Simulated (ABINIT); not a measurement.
Set up this calculation in ABINIT 10.8.3 (patched build), as the native input.

```
Task                : single point
Functional          : PBE
Potentials or basis : JTH PAW PBE v2.0
Cutoff              : 544 eV
k mesh              : 9 × 9 × 9
Occupations         : fermi-dirac, width 0.05 eV
Spin                : collinear spin, ferromagnetic start
Starting moments    : [2.5, 0.0] μB
Fine-grid cutoff    : 1088.46 eV
```

CeC:

```
CELL_PARAMETERS angstrom
0.00000 2.59607 2.59607
2.59607 0.00000 2.59607
2.59607 2.59607 0.00000
ATOMIC_POSITIONS crystal
Ce 0.00000 0.00000 0.00000
C 0.50000 0.50000 0.50000
```

The cell comes from a database or a generator and needn't be the stable form of this composition.

These files were run (other wordings do the same):

run.abi

```
# Pseudopotentials
pp_dirpath "./"
pseudos "Ce.GGA_PBE-JTH.xml, C.GGA_PBE-JTH.xml"

# Structure
acell 6.9379329136 6.9379329136 6.9379329136
rprim
     0.0000000000     0.7071067812     0.7071067812
     0.7071067812     0.0000000000     0.7071067812
     0.7071067812     0.7071067812     0.0000000000
ntypat 2
znucl 58 6
natom 2
typat 1 2
xred
     0.0000000000     0.0000000000     0.0000000000
     0.5000000000     0.5000000000     0.5000000000

# Plane-wave basis
ecut 544.227725 eV
pawecutdg 40.0
pawxcdev 0

# k points
kptopt 1
ngkpt 9 9 9
nshiftk 1
shiftk 0.0 0.0 0.0

# Exchange and correlation
ixc 11

# Bands and occupations
nband 16
occopt 3
tsmear 0.00183747

# Spin
nsppol 2
spinat
     0.0000000000     0.0000000000     2.5000000000
     0.0000000000     0.0000000000     0.0000000000

# SCF cycle
nstep 100
tolvrs 1.0e-9

# Output
iomode 3
prtwf 0
prtden 0
prteig 0
prtebands 0
enunit 2
```

Potentials or basis: JTH PAW PBE v2.0.

The run is started by

```console
$ abinit run.abi > log 2>&1
```

It gave:

```yaml
Pressure: 1.1 GPa
Band_gap_on_the_k_mesh: none (metal or under the smearing width)
Net_moment: 0.00 μB per cell
Valence_electrons_inside_the_program's_atomic_spheres: Ce 9.02; C 2.31
```

Caveat: the magnetic or orbital state may not be the lowest; spin-orbit coupling is left out, which moves the levels of the heavy elements; without U or exact exchange the f levels are misplaced, which can close gaps and shift moments and volumes.

Run time: 2.3 min on 1 thread of Arm Neoverse V2, on a shared host, peak memory 0.18 GiB.
